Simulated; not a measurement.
# Ionisation of Sn: one atom, several choices of exchange strength α

Aim: the ionisation energy of Sn ([Kr] 4d10 5s2 5p2) to Sn⁺ ([Kr] 4d10 5s2 5p1) for each choice of exchange strength α, and which comes nearest the tabulated value.

The numbers are computed with a radial shooting solver on a logarithmic mesh, Libxc functionals (Dirac Kohn-Sham, spin-unpolarised, spherical densities, point nucleus; open shells are shared between the two j in proportion to 2j + 1), except any that are marked as measured or tabulated.

## (1) Starting point

| Property | Result |
| --- | --- |
| element | tin (Z = 50) |
| charge | 0 |
| electrons | 50 |
| configuration | [Kr] 4d10 5s2 5p2 |
| ion | Sn⁺, [Kr] 4d10 5s2 5p1 |
| choices | α = 0.609; α = 0.665; α = 0.667; α = 0.759; α = 0.936; α = 0.993; α = 1.007 |

The outer shells:

Sn
```
[Kr] core
4d [↑↓][↑↓][↑↓][↑↓][↑↓]
5s [↑↓]
5p [↑ ][↑ ][  ]
```

Sn⁺
```
[Kr] core
4d [↑↓][↑↓][↑↓][↑↓][↑↓]
5s [↑↓]
5p [↑ ][  ][  ]
```

## (2) α = 0.609: Sn

Settings of this run:

```text
Z 50
configuration [Kr] 4d10 5s2 5p2
relativity Dirac
functional xalpha 0.609
spin unpolarised
j_filling average
nucleus point
c 137.035999084
```

## (3) α = 0.609: Sn⁺

Changes since step 2:

```diff
@@ -1,3 +1,3 @@
 Z 50
-configuration [Kr] 4d10 5s2 5p2
+configuration [Kr] 4d10 5s2 5p1
 relativity Dirac
```

## (4) α = 0.665: Sn

Settings of this run:

```text
Z 50
configuration [Kr] 4d10 5s2 5p2
relativity Dirac
functional xalpha 0.665
spin unpolarised
j_filling average
nucleus point
c 137.035999084
```

## (5) α = 0.665: Sn⁺

Changes since step 4:

```diff
@@ -1,3 +1,3 @@
 Z 50
-configuration [Kr] 4d10 5s2 5p2
+configuration [Kr] 4d10 5s2 5p1
 relativity Dirac
```

## (6) α = 0.667: Sn

Settings of this run:

```text
Z 50
configuration [Kr] 4d10 5s2 5p2
relativity Dirac
functional xalpha 0.667
spin unpolarised
j_filling average
nucleus point
c 137.035999084
```

## (7) α = 0.667: Sn⁺

Changes since step 6:

```diff
@@ -1,3 +1,3 @@
 Z 50
-configuration [Kr] 4d10 5s2 5p2
+configuration [Kr] 4d10 5s2 5p1
 relativity Dirac
```

## (8) α = 0.759: Sn

Settings of this run:

```text
Z 50
configuration [Kr] 4d10 5s2 5p2
relativity Dirac
functional xalpha 0.759
spin unpolarised
j_filling average
nucleus point
c 137.035999084
```

## (9) α = 0.759: Sn⁺

Changes since step 8:

```diff
@@ -1,3 +1,3 @@
 Z 50
-configuration [Kr] 4d10 5s2 5p2
+configuration [Kr] 4d10 5s2 5p1
 relativity Dirac
```

## (10) α = 0.936: Sn

Settings of this run:

```text
Z 50
configuration [Kr] 4d10 5s2 5p2
relativity Dirac
functional xalpha 0.936
spin unpolarised
j_filling average
nucleus point
c 137.035999084
```

## (11) α = 0.936: Sn⁺

Changes since step 10:

```diff
@@ -1,3 +1,3 @@
 Z 50
-configuration [Kr] 4d10 5s2 5p2
+configuration [Kr] 4d10 5s2 5p1
 relativity Dirac
```

## (12) α = 0.993: Sn

Settings of this run:

```text
Z 50
configuration [Kr] 4d10 5s2 5p2
relativity Dirac
functional xalpha 0.993
spin unpolarised
j_filling average
nucleus point
c 137.035999084
```

## (13) α = 0.993: Sn⁺

Changes since step 12:

```diff
@@ -1,3 +1,3 @@
 Z 50
-configuration [Kr] 4d10 5s2 5p2
+configuration [Kr] 4d10 5s2 5p1
 relativity Dirac
```

## (14) α = 1.007: Sn

Settings of this run:

```text
Z 50
configuration [Kr] 4d10 5s2 5p2
relativity Dirac
functional xalpha 1.007
spin unpolarised
j_filling average
nucleus point
c 137.035999084
```

## (15) α = 1.007: Sn⁺

Changes since step 14:

```diff
@@ -1,3 +1,3 @@
 Z 50
-configuration [Kr] 4d10 5s2 5p2
+configuration [Kr] 4d10 5s2 5p1
 relativity Dirac
```

Q: Predict the outcome of this session. Wanted: for each run, exchange strength α; E(Sn); Δ-SCF; −ε(HOMO); <r> HOMO; error.

The runs gave:

```csv
exchange strength α,E(Sn) (hartree),Δ-SCF (eV),−ε(HOMO) (eV),<r> HOMO (bohr),error (eV)
α = 0.609,-6155.50391,5.705,2.488,3.471,-1.64
α = 0.665,-6168.50748,6.083,2.795,3.386,-1.26
α = 0.667,-6168.97239,6.097,2.806,3.383,-1.25
α = 0.759,-6190.39559,6.745,3.343,3.257,-0.60
α = 0.936,-6231.81651,8.077,4.481,3.052,+0.73
α = 0.993,-6245.21267,8.529,4.875,2.994,+1.19
α = 1.007,-6248.50722,8.642,4.974,2.980,+1.30
```

The NIST Atomic Spectra Database lists 7.344 eV (measured). The smallest miss is that of α = 0.759 (-0.60 eV), the largest that of α = 0.609 (-1.64 eV). The ionisation energies span 2.94 eV, the total energies of Sn 2531 eV: most of the change in the total cancels in the difference. α = 2/3 is LDA exchange; there is no correlation term. The tabulated value is met near α = 0.84. Spin polarisation and multiplet splitting are left out, so open shells lie too high by an amount that depends on their filling. Sharing an open shell by 2j + 1 raises it above the true ground level by a part of the spin-orbit splitting, which enters the differences from NIST.

**Sources of the measured values.**

NIST Atomic Spectra Database reports: ionisation energy of Sn 7.34392 eV.

Cost: 14 timed runs behind this took 0.13 to 0.15 s of wall time each (median 0.14 s), on one thread (processor not recorded).
